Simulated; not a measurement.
**CaHN (I4mm): frozen displacement of one atom in Python**

Wanted for CaHN (I4mm): a frozen displacement of one atom.

Computed with an electronic-structure code through its Python package. Level of theory: DFT LDA, plane waves, PAW.

### Step 1. The system

The structure is tetragonal, space group I4mm (No. 107). The conventional cell has a = 3.528 Å, b = 3.528 Å, c = 5.678 Å, α = 90.00°, β = 90.00°, γ = 90.00°. Around Ca (site symmetry 4mm) lie 5 N at 2.31 to 2.55 Å and 5 H at 2.34 to 2.54 Å. H (site symmetry 4mm) is surrounded by 1 N at 1.03 Å. N (site symmetry 4mm) has 1 H at 1.03 Å as nearest neighbours.

The script reads cahn.extxyz:

```xyz
3
Lattice="-1.76404072 1.76404072 2.83903411 1.76404072 -1.76404072 2.83903411 1.76404072 1.76404072 -2.83903411" Properties=species:S:1:pos:R:3 pbc="T T T"
Ca    0.00000000   -0.00000000    0.29364646
H     0.00000000   -0.00000000    3.63359708
N    -0.00000000    0.00000000    2.60254058
```

### Step 2. Script

run_push.py

```python
import dft as az
import numpy as np


def main() -> None:
    structure = az.Crystal.from_extxyz("cahn.extxyz")

    inverse = np.linalg.inv(np.array(structure.lattice.vectors))
    home = np.array(structure.sites[2].position)
    values = np.linspace(-0.05, 0.05, 5)
    energies, pulls = [], []
    for shift in values:
        moved = structure.move(2, to=home + shift * inverse[1])
        base = moved.calculation()
        base = base.pseudopotentials("paw")
        base = base.kpoints(8, 8, 8, center="gamma")
        base = base.occupations(az.OccupationsMethod.FIXED).functional("LDA")
        base = base.forces()
        rep = base.run(threads=1).report
        energies.append(rep["free_energy_ev"])
        pulls.append(rep["forces_ev_ang"][2][1])

    print("shift (A)   dE (eV)   force along y (eV/A)")
    for shift, e, f in zip(values, energies, pulls):
        print(f"{shift:8.3f} {e - energies[2]:10.5f} {f:12.4f}")
    print(f"stiffness from energies {2 * np.polyfit(values, energies, 2)[0]:.3f}, from forces {-np.polyfit(values, pulls, 1)[0]:.3f} eV/A^2")


if __name__ == "__main__":
    main()
```

### Step 3. The calls as engine input

The engine receives this input (first run):

```yaml
crystal:
  lattice:
    - [-1.76404072, 1.76404072, 2.83903411]
    - [1.76404072, -1.76404072, 2.83903411]
    - [1.76404072, 1.76404072, -2.83903411]
  atoms:
    - { symbol: Ca, position: [0.051715909112483326, 0.051715909112483326, 0.0] }
    - { symbol: H, position: [0.6399354391694857, 0.6399354391694857, 0.0] }
    - { symbol: "N", position: [0.44417764131305987, 0.4583496497687377, -0.014172008455677827] }
kpoints:
  mp_grid:
    grid: [8, 8, 8]
    shift: [0.0, 0.0, 0.0]
hamiltonian:
  xc: lda
  pseudopotentials:
    kind: paw
scf:
  occupations:
    method: fixed
output:
  forces: true
```

### Step 4. The run

Launch:

```
> python run_push.py
```

Log:

```text
DeckWarning: basis.ecutwfc = 420 eV, auto-derived from the records' recommended cutoffs: set by Ca (normal level)
shift (A)   dE (eV)   force along y (eV/A)
  -0.050    0.00182       0.0743
  -0.025    0.00045       0.0361
   0.000    0.00000      -0.0000
   0.025    0.00045      -0.0361
   0.050    0.00182      -0.0742
stiffness from energies 1.461, from forces 1.477 eV/A^2
```

(Warnings from the package without file and line.)

Run time: 19 s. Hardware: 1 thread of Arm Neoverse V2, shared host; peak memory 0.41 GiB.

### Step 5. What changed from run to run

The engine's inputs for some of the other runs:

Run 2, against run 1:

```diff
@@ -9 +9 @@
-    - { symbol: "N", position: [0.44417764131305987, 0.4583496497687377, -0.014172008455677827] }
+    - { symbol: "N", position: [0.4512636455408988, 0.4583496497687377, -0.0070860042278389134] }
```

Run 3, against run 1:

```diff
@@ -9 +9 @@
-    - { symbol: "N", position: [0.44417764131305987, 0.4583496497687377, -0.014172008455677827] }
+    - { symbol: "N", position: [0.4583496497687377, 0.4583496497687377, 0.0] }
```

Run 4, against run 1:

```diff
@@ -9 +9 @@
-    - { symbol: "N", position: [0.44417764131305987, 0.4583496497687377, -0.014172008455677827] }
+    - { symbol: "N", position: [0.4654356539965766, 0.4583496497687377, 0.007086004227838915] }
```

### Step 6. Run by run

From the records of these 5 runs:

```csv
run,shift of atom 3 from run 1 (Å),energy from run 3 (meV/atom),gap on the mesh (eV),SCF cycles,CPU time (s)
1,0.000,0.61,2.09,7,4.2
2,0.025,0.15,2.09,6,4
3,0.050,0.00,2.09,7,1.6
4,0.075,0.15,2.09,7,4.1
5,0.100,0.61,2.09,6,4
```

### Step 7. Outcome

```
                                    quantity          value
                               runs compared              5
                             range of energy  0.61 meV/atom
lowest point, shift of atom 3 from run 1 (Å)          0.050
```

What this shows: The curvature of the energy gives 1.461 eV/Å² and the slope of the force 1.477 eV/Å², a positive curvature. The structure comes from a database of computed cells and needn't be a stable or known phase. All periodic images of the atom move with it, so the curvature is one diagonal element of the zone-centre force constants and no normal mode; a positive value doesn't exclude soft modes in which several atoms move.
